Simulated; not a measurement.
# TaCo3: one candidate structure, part 3 of 3

Aim: relax TaCo3 from this start, structure listed in a database for this formula (P6_3/mmc, No. 194), and see where it ends.

DFT PBE, scalar-relativistic, plane waves, PAW. Earlier steps stand in the parts before.

## 4. Relaxing cell and atoms

input.yaml

```yaml
crystal:
  lattice:
    - [5.1643423308, 0.0, 0.0]
    - [-2.5821711654, 4.4724516523, 0.0]
    - [0.0, 0.0, 4.1550533539]
  atoms:
    - { symbol: Ta, position: [0.6666666667, 0.3333333333, 0.75] }
    - { symbol: Ta, position: [0.3333333333, 0.6666666667, 0.25] }
    - { symbol: Co, position: [0.1583727775, 0.3167455549, 0.75] }
    - { symbol: Co, position: [0.6832544451, 0.8416272225, 0.75] }
    - { symbol: Co, position: [0.1583727775, 0.8416272225, 0.75] }
    - { symbol: Co, position: [0.8416272225, 0.6832544451, 0.25] }
    - { symbol: Co, position: [0.3167455549, 0.1583727775, 0.25] }
    - { symbol: Co, position: [0.8416272225, 0.1583727775, 0.25] }
basis:
  ecutwfc: 420
kpoints:
  mp_grid: { grid: [12, 12, 10] }
hamiltonian:
  xc: pbe
scf:
  occupations: { method: gaussian, width: 0.1 }
output:
  forces: true
  stress: true
  eigenvalues: true
relax:
  adjacent_minimum: "off"
  f_tol: 0.01
  max_steps: 80
  cell: { stress_tol: 0.05 }
```

On the command line:

```console
> dft run input.yaml --threads 1 --pin off --max-ram 2560MiB --backend cpu --events-out ev --progress --plain --runs-dir out
```

Log:

```text
Warning: RAYON_NUM_THREADS=1 ignored (pool sized by the plan → 1); use --threads N
Engine: dft, aarch64-unknown-linux-gnu
Pseudopotentials: kind: paw
Pseudopotential: Ta, paw, valence charge 13, recommended cutoff 420 eV (normal), Ta.paw
Pseudopotential: Co, paw, valence charge 17, recommended cutoff 420 eV (normal), Co.paw
Functional definition: PBE
  parameter kappa = 0.804
  parameter beta = 0.06672455060314922
  exchange = pbe_x(kappa = kappa, mu = beta*pi^2/3)
  correlation = pbe_c(beta = beta)
Crystal: 8 atoms, lattice volume = 95.970 Å³
Basis set: ecut = 420 eV, 1867 PW (Γ), exchange–correlation on 72×72×60 points (8 copies of the dense FFT grid, shifted against one another)
Bands: 77, of which v1, the nominal top of the filled ones, is band 64 counted from 1 (63 counted from 0)
Symmetry: 24 space group operations
Space group: P63/mmc (ITA 194), of the structure as read, at distance tolerance 4.6e-5 Å
k-points: 114 of 1440
Non-local potential: Ta, projectors of the file, l = 0: 3, l = 1: 2, l = 2: 2, l = 3: 1
Non-local potential: Co, projectors of the file, l = 0: 3, l = 1: 2, l = 2: 3, l = 3: 1
PAW form: soft (Blöchl's): semilocal exchange-correlation on the pseudo side does not see the compensation charge
PAW one-centre angular grid: Ta, 590 points (default); XC on 64 Gauss nodes
PAW one-centre angular grid: Co, 590 points (default); XC on 64 Gauss nodes
Initial density: superposition of atomic densities (neutral atoms: chi_scale 0, normalization atom), corrected by the library's trained network
Initial wavefunctions: pseudopotential atomic-orbital guess
Functional: x = pbe(κ = 0.804, μ = 0.2195149727645171), c = pbe(β = 0.06672455060314922)
SCF iter   1: F=—  HF=-50623.311177 eV  |F-HF|=—  |Δ(HF+E_count)|=         —  Δρ=8.93e-3  dr2=6.58e-2  ethr=1.77e-3  ⟨swp⟩=5.7  Hψ=28364  notcnv=0
preconditioner: auto → Kerker (q_TF=auto, 2.862 Å⁻¹)  [metal: Δε(μ)=0.004 eV  Ē_g=4.471 eV  σ=0.100 eV  W_gap=0.02  n_scr=32 (ndim 8)  ℏωp=30.3 eV  f_vac=0.000  D(μ)=7.16/eV (n_scr^D=70)]
SCF iter   2: F=—  HF=-50623.311780 eV  |F-HF|=—  |Δ(HF+E_count)|=   6.03e-4  Δρ=4.04e-3  dr2=1.70e-2  ethr=5.14e-5  ⟨swp⟩=1.9  Hψ=11700  notcnv=0
SCF iter   3: F=—  HF=-50623.310808 eV  |F-HF|=—  |Δ(HF+E_count)|=   9.72e-4  Δρ=9.61e-4  dr2=1.29e-3  ethr=1.33e-5  ⟨swp⟩=1.5  Hψ=8776  notcnv=0
SCF iter   4: F=—  HF=-50623.310712 eV  |F-HF|=—  |Δ(HF+E_count)|=   9.56e-5  Δρ=2.42e-4  dr2=4.47e-5  ethr=1.01e-6  ⟨swp⟩=1.9  Hψ=10336  notcnv=0
SCF iter   5: F=—  HF=-50623.310689 eV  |F-HF|=—  |Δ(HF+E_count)|=   2.34e-5  Δρ=8.70e-5  dr2=3.60e-6  ethr=3.50e-8  ⟨swp⟩=2.0  Hψ=12116  notcnv=0
SCF iter   6: F=—  HF=-50623.310689 eV  |F-HF|=—  |Δ(HF+E_count)|=   7.76e-7  Δρ=2.66e-5  dr2=4.82e-7  ethr=2.81e-9  ⟨swp⟩=2.0  Hψ=10952  notcnv=0
SCF iter   7: F=-50623.310689 eV  HF=-50623.310689 eV  |F-HF|=1.56e-8  |Δ(HF+E_count)|=   3.55e-8  Δρ=7.04e-6  dr2=2.50e-8  ethr=7.81e-11  ⟨swp⟩=8.1  Hψ=34679  notcnv=0
SCF 1 converged in 7 iterations: F = -50623.310689 eV  dr2 = 2.50e-8
relax step   1: F+E_penalty+E_count = -50623.31068939 eV  Δ(F+E_penalty+E_count) = +0.000e0 eV  max|allowed force component| = 3.847e-2 eV/Å  Δτ_max = 0.0000 Å  P = +0.032 GPa  Ω = 95.970 Å³  (7 SCF iters, dr2 threshold 1.00e-7 eV, accepted)
Crystal: 8 atoms, lattice volume = 96.023 Å³
Initial density: handed on by an earlier stage of this run
Initial wavefunctions: those handed on with the density
iter 1 solved again at ethr=2.22e-7 eV; its pass at ethr=3.10e-3 eV (dr2=2.84e-4 eV) is discarded
SCF iter   1: F=—  HF=-50623.310964 eV  |F-HF|=—  |Δ(HF+E_count)|=         —  Δρ=4.91e-4  dr2=2.76e-4  ethr=2.22e-7  ⟨swp⟩=2.0  Hψ=33054  notcnv=0
preconditioner: auto → Kerker (q_TF=auto, 2.862 Å⁻¹)  [metal: Δε(μ)=0.004 eV  Ē_g=4.483 eV  σ=0.100 eV  W_gap=0.02  n_scr=32 (ndim 8)  ℏωp=30.3 eV  f_vac=0.000  D(μ)=7.31/eV (n_scr^D=70)]
SCF iter   2: F=—  HF=-50623.310962 eV  |F-HF|=—  |Δ(HF+E_count)|=   2.50e-6  Δρ=2.27e-4  dr2=8.56e-5  ethr=2.15e-7  ⟨swp⟩=1.0  Hψ=8778  notcnv=0
SCF iter   3: F=—  HF=-50623.310935 eV  |F-HF|=—  |Δ(HF+E_count)|=   2.65e-5  Δρ=7.25e-5  dr2=8.88e-6  ethr=6.69e-8  ⟨swp⟩=2.2  Hψ=11597  notcnv=0
SCF iter   4: F=—  HF=-50623.310934 eV  |F-HF|=—  |Δ(HF+E_count)|=   1.54e-6  Δρ=2.97e-5  dr2=6.13e-7  ethr=6.94e-9  ⟨swp⟩=2.0  Hψ=11827  notcnv=0
iter 5 did not close the SCF: its close was put off for the readings that it lacked (scf_convergence_deferred on its scf_iter line)
SCF iter   5: F=-50623.310933 eV  HF=-50623.310933 eV  |F-HF|=3.94e-9  |Δ(HF+E_count)|=   8.62e-8  Δρ=4.71e-6  dr2=1.01e-8  ethr=4.79e-10  ⟨swp⟩=2.0  Hψ=12257  notcnv=0
SCF iter   6: F=-50623.310933 eV  HF=-50623.310933 eV  |F-HF|=1.08e-9  |Δ(HF+E_count)|=  2.18e-11  Δρ=1.64e-6  dr2=2.00e-9  ethr=7.91e-12  ⟨swp⟩=1.9  Hψ=27698  notcnv=0
SCF 2 converged in 6 iterations: F = -50623.310933 eV  dr2 = 2.00e-9
relax step   2: F+E_penalty+E_count = -50623.31093349 eV  Δ(F+E_penalty+E_count) = -2.441e-4 eV  max|allowed force component| = 1.938e-2 eV/Å  Δτ_max = 0.0013 Å  P = -0.094 GPa  Ω = 96.023 Å³  energy of the carried Pulay correction = -4.309e-5 eV  (6 SCF iters, dr2 threshold 9.25e-8 eV, accepted)
Crystal: 8 atoms, lattice volume = 95.982 Å³
iter 1 solved again at ethr=8.56e-8 eV; its pass at ethr=3.10e-3 eV (dr2=1.10e-4 eV) is discarded
SCF iter   1: F=—  HF=-50623.311079 eV  |F-HF|=—  |Δ(HF+E_count)|=         —  Δρ=2.87e-4  dr2=9.72e-5  ethr=8.56e-8  ⟨swp⟩=2.0  Hψ=33076  notcnv=0
preconditioner: auto → Kerker (q_TF=auto, 2.862 Å⁻¹)  [metal: Δε(μ)=0.004 eV  Ē_g=4.485 eV  σ=0.100 eV  W_gap=0.02  n_scr=32 (ndim 8)  ℏωp=30.3 eV  f_vac=0.000  D(μ)=7.29/eV (n_scr^D=70)]
SCF iter   2: F=—  HF=-50623.311079 eV  |F-HF|=—  |Δ(HF+E_count)|=   4.03e-8  Δρ=1.67e-4  dr2=4.74e-5  ethr=7.59e-8  ⟨swp⟩=1.0  Hψ=8782  notcnv=0
SCF iter   3: F=—  HF=-50623.311050 eV  |F-HF|=—  |Δ(HF+E_count)|=   2.89e-5  Δρ=3.34e-5  dr2=1.37e-6  ethr=3.70e-8  ⟨swp⟩=2.0  Hψ=12116  notcnv=0
SCF iter   4: F=—  HF=-50623.311050 eV  |F-HF|=—  |Δ(HF+E_count)|=   3.52e-7  Δρ=1.38e-5  dr2=1.00e-7  ethr=1.07e-9  ⟨swp⟩=2.0  Hψ=12376  notcnv=0
iter 5 did not close the SCF: its close was put off for the readings that it lacked (scf_convergence_deferred on its scf_iter line)
SCF iter   5: F=-50623.311050 eV  HF=-50623.311050 eV  |F-HF|=2.82e-8  |Δ(HF+E_count)|=   1.45e-8  Δρ=7.02e-6  dr2=3.53e-8  ethr=7.85e-11  ⟨swp⟩=2.3  Hψ=13928  notcnv=0
SCF iter   6: F=-50623.311050 eV  HF=-50623.311050 eV  |F-HF|=9.46e-10  |Δ(HF+E_count)|=   2.30e-9  Δρ=1.47e-6  dr2=1.15e-9  ethr=2.76e-11  ⟨swp⟩=2.1  Hψ=25309  notcnv=0
SCF 3 converged in 6 iterations: F = -50623.311050 eV  dr2 = 1.15e-9
relax step   3: F+E_penalty+E_count = -50623.31104971 eV  Δ(F+E_penalty+E_count) = -1.162e-4 eV  max|allowed force component| = 3.684e-4 eV/Å  Δτ_max = 0.0012 Å  P = +0.024 GPa  Ω = 95.982 Å³  energy of the carried Pulay correction = -9.298e-6 eV  (6 SCF iters, dr2 threshold 4.83e-8 eV, accepted)
Initial wavefunctions: pseudopotential atomic-orbital guess (no wavefunctions were taken with the density)
iter 1 solved again at ethr=1.86e-7 eV; its pass at ethr=3.10e-3 eV (dr2=2.38e-4 eV) is discarded
SCF iter   1: F=—  HF=-50623.311071 eV  |F-HF|=—  |Δ(HF+E_count)|=         —  Δρ=3.64e-6  dr2=4.83e-9  ethr=1.86e-7  ⟨swp⟩=3.6  Hψ=48535  notcnv=0
eigensolver tolerance schedule: the retry pair's looser diagonalisation over-reported the residual by 49189.11 of it (diagonalisation noise at an unbounded share of the residual, at the tolerance the schedule requests for it); recorded, not acted on — ethr = c·dr2/N_el stays at c = 1.0e-1
preconditioner: auto → Kerker (q_TF=auto, 2.862 Å⁻¹)  [metal: Δε(μ)=0.004 eV  Ē_g=4.484 eV  σ=0.100 eV  W_gap=0.02  n_scr=32 (ndim 8)  ℏωp=30.3 eV  f_vac=0.000  D(μ)=7.29/eV (n_scr^D=70)]
SCF iter   2: F=—  HF=-50623.311059 eV  |F-HF|=—  |Δ(HF+E_count)|=   1.18e-5  Δρ=3.07e-6  dr2=3.71e-9  ethr=3.77e-12  ⟨swp⟩=4.0  Hψ=26465  notcnv=0
SCF iter   3: F=—  HF=-50623.311059 eV  |F-HF|=—  |Δ(HF+E_count)|=  4.07e-10  Δρ=1.42e-6  dr2=7.71e-10  ethr=2.90e-12  ⟨swp⟩=2.5  Hψ=12104  notcnv=0
SCF iter   4: F=—  HF=-50623.311059 eV  |F-HF|=—  |Δ(HF+E_count)|=  8.00e-11  Δρ=4.34e-7  dr2=1.41e-10  ethr=1.00e-12  ⟨swp⟩=2.0  Hψ=11849  notcnv=0
iter 5 did not close the SCF: its close was put off for the readings that it lacked (scf_convergence_deferred on its scf_iter line)
SCF iter   5: F=-50623.311059 eV  HF=-50623.311059 eV  |F-HF|=2.91e-11  |Δ(HF+E_count)|=  7.28e-12  Δρ=1.62e-7  dr2=2.18e-11  ethr=1.00e-12  ⟨swp⟩=1.0  Hψ=8778  notcnv=0
iter 6 did not close the SCF: its close was put off for the readings that it lacked (scf_convergence_deferred on its scf_iter line)
SCF iter   6: F=-50623.311059 eV  HF=-50623.311059 eV  |F-HF|=1.46e-11  |Δ(HF+E_count)|=  1.46e-11  Δρ=4.46e-8  dr2=1.22e-12  ethr=1.00e-12  ⟨swp⟩=1.0  Hψ=8778  notcnv=0
iter 7 did not close the SCF: its close was put off for the readings that it lacked (scf_convergence_deferred on its scf_iter line)
SCF iter   7: F=-50623.311059 eV  HF=-50623.311059 eV  |F-HF|=7.28e-12  |Δ(HF+E_count)|=  7.28e-12  Δρ=1.08e-8  dr2=9.86e-14  ethr=1.00e-12  ⟨swp⟩=1.0  Hψ=8778  notcnv=0
iter 8 did not close the SCF: its close was put off for the readings that it lacked (scf_convergence_deferred on its scf_iter line)
SCF iter   8: F=-50623.311059 eV  HF=-50623.311059 eV  |F-HF|=0.00e0  |Δ(HF+E_count)|=  7.28e-12  Δρ=5.57e-9  dr2=2.08e-14  ethr=1.00e-12  ⟨swp⟩=1.0  Hψ=8778  notcnv=0
SCF iter   9: F=-50623.311059 eV  HF=-50623.311059 eV  |F-HF|=2.18e-11  |Δ(HF+E_count)|=    0.00e0  Δρ=1.14e-9  dr2=3.93e-16  ethr=1.00e-12  ⟨swp⟩=1.0  Hψ=18012  notcnv=0
SCF 4 converged in 9 iterations: F = -50623.311059 eV  dr2 = 3.93e-16
relax step   4: F+E_penalty+E_count = -50623.31105887 eV  Δ(F+E_penalty+E_count) = -9.151e-6 eV  max|allowed force component| = 3.504e-4 eV/Å  Δτ_max = 0.0000 Å  P = +0.024 GPa  Ω = 95.982 Å³  stress off target by 4.63e-2 GPa  SCF on the basis re-selected at this cell (its energy is not comparable with the rows above)  (9 SCF iters)
basis re-selected at this cell: Δ(F+E_penalty+E_count) = -9.151e-6 eV, ΔP = -0.000 GPa vs the last step (what re-selecting the basis moved, of the pressure what is left beyond the Pulay correction that the steps carried, after the strain that the cell walked since its last selection, with what the two solves' SCF thresholds leave and, on support functions, any second-order correction that the steps lacked; it is no measure of the basis error at this ecutwfc). This SCF's stress stands 4.63e-2 GPa from its target on what of the cell is left free (relax.cell.stress_tol is 5.00e-2 GPa) and its largest allowed force component is 3.50e-4 eV/Å (relax.f_tol is 1.00e-2 eV/Å): within both
SCF converged after 9 iterations
Free energy (F): -50623.311059 eV
Harris-Foulkes:  -50623.311059 eV  (|F-HF|=2.18e-11)
Internal energy: -50623.274596 eV  (E = F + TS)
E sigma→0 (E₀):  -50623.292827 eV
Entropy (-TS):   -0.036463 eV (-4.558 meV/atom)
Fermi energy:    19.742395 eV
--- Per-component energies (eV) ---
  E_band       = -1523.674591
  E_kinetic    = 3473.258553
  E_local      = -18992.965651  (includes V_loc(G=0)·N_el)
  E_nonlocal   = 2743.021514
  E_hartree    = 8028.864078
  E_xc         = -1397.556640
  E_vxc        = -1648.156936  (∫ρ·V_xc dr)
  E_paw        = -25881.593369  (= ΣΔE_a)
  E_vpaw       = -3156.561189  (= ΣTr[D̂ρ^β])
  E_aug_tail   = 0.000964  (compensation charges beyond the density's cutoff)
  E_ewald      = -18596.304044
  E_smearing   = -0.036463  (= −TS)
  E_closure    = -0.000000  (closes the sum)
  Σ components = -50623.311059   (vs F -50623.311059, Δ=0.00e0)
--- Forces (eV/Å), atoms counted from 1 ---
  atom   1  Ta     0.00000000    -0.00000000     0.00000000
  atom   2  Ta     0.00000000     0.00000000     0.00000000
  atom   3  Co     0.00000000    -0.00035038     0.00000000
  atom   4  Co     0.00030344     0.00017519     0.00000000
  atom   5  Co    -0.00030344     0.00017519     0.00000000
  atom   6  Co     0.00000000     0.00035038     0.00000000
  atom   7  Co    -0.00030344    -0.00017519     0.00000000
  atom   8  Co     0.00030344    -0.00017519     0.00000000
  max |Σ_I F_I| component: 2.08e-17 eV/Å
--- Stress (GPa, compression-positive) ---
        0.013191      -0.000000       0.000000
        0.000000       0.013191       0.000000
        0.000000       0.000000       0.046330
  P = ⅓ Tr σ = 0.0242 GPa (0.242 kbar)
--- Band table (eV; the first three rows and the last of 114) ---
  k-point 0: bands = ["-75.0137", "-74.9842", "-74.9842", "-74.9806", "-74.9679", "-74.9679", "-47.8162", "-47.8106", "-38.3753", "-38.3638", "-38.3638", "-38.3627", "-38.3409", "-38.3409", "-38.3184", "-38.3030", "-38.3014", "-38.3014", "-38.2367", "-38.2002", "-38.2002", "-38.1734", "-38.1734", "-38.1675", "-38.1670", "-38.1670", "-14.4180", "-14.4180", "-14.3563", "-14.3563", "-14.3500", "-14.2902", "10.9563", "14.9454", "15.3324", "15.3324", "15.5030", "15.5030", "15.8266", "15.8266", "15.8980", "15.9357", "16.3835", "17.6297", "17.9107", "18.1193", "18.1193", "18.2658", "18.2658", "18.2701", "18.2701", "18.4414", "18.4414", "18.5653", "18.6326", "18.6792", "18.6792", "18.7308", "18.7308", "19.1200", "19.1200", "19.2669", "20.0025", "20.1568", "20.1603", "20.3387", "21.2397", "21.2397", "21.5374", "21.5374", "22.2663", "22.2663", "22.6647", "22.6647", "24.4883", "24.4883", "25.0976"]
  k-point 1: bands = ["-75.0129", "-74.9837", "-74.9837", "-74.9814", "-74.9683", "-74.9683", "-47.8161", "-47.8107", "-38.3728", "-38.3688", "-38.3688", "-38.3626", "-38.3442", "-38.3442", "-38.3169", "-38.3014", "-38.2933", "-38.2933", "-38.2383", "-38.1999", "-38.1999", "-38.1733", "-38.1733", "-38.1716", "-38.1672", "-38.1672", "-14.4162", "-14.4162", "-14.3575", "-14.3575", "-14.3501", "-14.2933", "11.0671", "14.9259", "15.1405", "15.1405", "15.5119", "15.5119", "15.8281", "15.9339", "16.1067", "16.1067", "16.5720", "17.4275", "17.6037", "17.6037", "17.9547", "18.2411", "18.2411", "18.3754", "18.3754", "18.4110", "18.5996", "18.5996", "18.6607", "18.6607", "19.0393", "19.0393", "19.0499", "19.1761", "19.1761", "19.2523", "20.0059", "20.0233", "20.0857", "20.1566", "21.2169", "21.2169", "21.5392", "21.5392", "22.2770", "22.2770", "22.5166", "22.5166", "24.3391", "24.3391", "24.9773"]
  k-point 2: bands = ["-75.0105", "-74.9838", "-74.9826", "-74.9826", "-74.9695", "-74.9695", "-47.8157", "-47.8112", "-38.3779", "-38.3779", "-38.3669", "-38.3623", "-38.3529", "-38.3529", "-38.3111", "-38.2967", "-38.2753", "-38.2753", "-38.2430", "-38.1998", "-38.1998", "-38.1834", "-38.1731", "-38.1731", "-38.1679", "-38.1679", "-14.4112", "-14.4112", "-14.3612", "-14.3612", "-14.3500", "-14.3019", "11.3925", "14.8357", "14.9199", "14.9199", "15.5098", "15.5098", "15.6926", "16.0181", "16.5551", "16.5551", "16.8999", "17.0889", "17.0889", "17.0958", "18.0844", "18.1952", "18.1952", "18.2889", "18.4800", "18.4800", "18.5898", "18.5898", "18.6473", "18.6473", "19.0652", "19.3009", "19.3009", "19.5599", "19.6308", "19.6308", "19.7053", "19.8831", "20.0191", "20.1457", "21.1394", "21.1394", "21.5450", "21.5450", "22.1513", "22.1513", "22.2974", "22.2974", "23.9945", "23.9945", "24.5857"]
  k-point 113: bands = ["-74.9928", "-74.9928", "-74.9803", "-74.9803", "-74.9760", "-74.9760", "-47.8143", "-47.8143", "-38.3723", "-38.3723", "-38.3673", "-38.3673", "-38.3308", "-38.3308", "-38.2863", "-38.2863", "-38.2384", "-38.2384", "-38.2235", "-38.2235", "-38.2159", "-38.2159", "-38.2134", "-38.2134", "-38.1788", "-38.1788", "-14.4168", "-14.4168", "-14.3964", "-14.3964", "-14.3155", "-14.3155", "15.0088", "15.0088", "15.0468", "15.0468", "15.6678", "15.6678", "16.7837", "16.7837", "16.8085", "16.8085", "17.2230", "17.2230", "17.2916", "17.2916", "17.3724", "17.3724", "17.7250", "17.7250", "17.8125", "17.8125", "18.1057", "18.1057", "18.1557", "18.1557", "18.9668", "18.9668", "19.0525", "19.0525", "19.0900", "19.0900", "19.2192", "19.2192", "19.9588", "19.9588", "20.5439", "20.5439", "21.0949", "21.0949", "21.7446", "21.7446", "22.6647", "22.6647", "23.1798", "23.1798", "23.5819"]
--- Relaxed structure (3 steps of the walk, 3 accepted, 1 SCFs on fresh bases) ---
  F+E_penalty+E_count = -50623.31105887 eV   max|allowed force component| = 3.504e-4 eV/Å   (the final SCF, on the basis selected at the relaxed cell)
  cell:  # Å, volume = 95.9817 Å³
    - [5.166903071629687, 0.0, 0.0]
    - [-2.5834515358148433, 4.474669318923157, 0.0]
    - [0.0, 0.0, 4.151425068835704]
  atoms:
    - { symbol: Ta, position: [0.6666666666666667, 0.33333333333333326, 0.7499999999999998] }
    - { symbol: Ta, position: [0.33333333333333326, 0.6666666666666666, 0.24999999999999994] }
    - { symbol: Co, position: [0.15809286765700925, 0.3161857353140185, 0.7499999999999998] }
    - { symbol: Co, position: [0.6838142646859815, 0.8419071323429905, 0.7499999999999998] }
    - { symbol: Co, position: [0.1580928676570092, 0.8419071323429905, 0.7499999999999998] }
    - { symbol: Co, position: [0.8419071323429905, 0.6838142646859814, 0.24999999999999994] }
    - { symbol: Co, position: [0.3161857353140185, 0.15809286765700925, 0.24999999999999994] }
    - { symbol: Co, position: [0.8419071323429906, 0.15809286765700925, 0.24999999999999994] }
```

It took 3.9 min on 1 thread of Arm Neoverse V1, shared host; peak memory 0.83 GiB.

Relaxation path:

```csv
step,energy from step 1 (eV/cell),largest force component (eV/Å),pressure (GPa),volume (Å³)
1,0.0000,0.0385,0.03,95.97
2,-0.0002,0.0194,-0.09,96.02
3,-0.0004,0.0004,0.02,95.98
4,-0.0004,0.0003,0.02,95.98
```

Step 1 is the start. Step 4 repeats the geometry before it on a plane-wave basis chosen anew for that cell, so its energy need not be comparable with the rows above.

|  | before | after | change |
| --- | --- | --- | --- |
| a (Å) | 5.164 | 5.167 | 0.0 % |
| b (Å) | 5.164 | 5.167 | 0.0 % |
| c (Å) | 4.155 | 4.151 | -0.1 % |
| volume (Å³/atom) | 12.00 | 12.00 | 0.0 % |
| shortest distance (Å) | 2.454 | 2.451 | -0.1 % |
| space group (0.01 Å) | P6_3/mmc | P6_3/mmc | same |

Forces and stress were held to the start's 24 operations: a distortion of lower symmetry was not tested.

## 5. A run with other settings

input.yaml

```yaml
crystal:
  lattice:
    - [5.1669030716, 0.0, 0.0]
    - [-2.5834515358, 4.4746693189, 0.0]
    - [0.0, 0.0, 4.1514250688]
  atoms:
    - { symbol: Ta, position: [0.6666666667, 0.3333333333, 0.75] }
    - { symbol: Ta, position: [0.3333333333, 0.6666666667, 0.25] }
    - { symbol: Co, position: [0.1580928677, 0.3161857353, 0.75] }
    - { symbol: Co, position: [0.6838142647, 0.8419071323, 0.75] }
    - { symbol: Co, position: [0.1580928677, 0.8419071323, 0.75] }
    - { symbol: Co, position: [0.8419071323, 0.6838142647, 0.25] }
    - { symbol: Co, position: [0.3161857353, 0.1580928677, 0.25] }
    - { symbol: Co, position: [0.8419071323, 0.1580928677, 0.25] }
basis:
  ecutwfc: 420
kpoints:
  mp_grid: { grid: [12, 12, 10] }
hamiltonian:
  xc: pbe
scf:
  occupations: { method: gaussian, width: 0.1 }
  convergence: { dr2_threshold: -1.0e-06 }
  max_iter: 80
output:
  forces: true
  eigenvalues: true
  stress: true
```

On the command line:

```console
> dft run input.yaml --threads 1 --pin off --max-ram 2560MiB --backend cpu --events-out ev --progress --plain --runs-dir out
```

Log:

```text
Error: invalid value for `scf.convergence.dr2_threshold`: must be finite and > 0; got -0.000001 eV
```

It took 0.02 s on 1 thread of Arm Neoverse V1, shared host; peak memory 0.031 GiB.

## 6. Diagnosis

The program refused the input before any cycle. It says: «invalid value for `scf.convergence.dr2_threshold`: must be finite and > 0; got -0.000001 eV»

The suspect setting: scf.convergence.dr2_threshold is -1.0e-06. The program checks this value's range before starting, and it fails the check.

Remedy: delete scf.convergence.dr2_threshold (the default then holds).

## 7. Results

The summary covers parts 1 to 3. Changes of volume or cell count from the first structure of part 1.

Formation energies count from the elements, computed with the same settings in runs not shown here.

| quantity | value |
| --- | --- |
| cell | a = 5.167 Å, b = 5.167 Å, c = 4.151 Å, α = 90.00°, β = 90.00°, γ = 120.00° |
| space group | P6_3/mmc (No. 194) |
| volume | 12.00 Å³/atom |
| gap on the mesh | none (metal) |
| formation energy from the elements | -0.235 eV/atom |

What this shows: The space group stayed P6_3/mmc, and from the first guess the volume went from 11.67 to 12.00 Å³/atom. With -0.23 eV/atom it lies under the elements, which doesn't yet make it stable against other compounds of them. The runs treat Ta without spin-orbit coupling. A spin-polarised run here lost its starting moments, which speaks against magnetism, though one start doesn't rule it out.
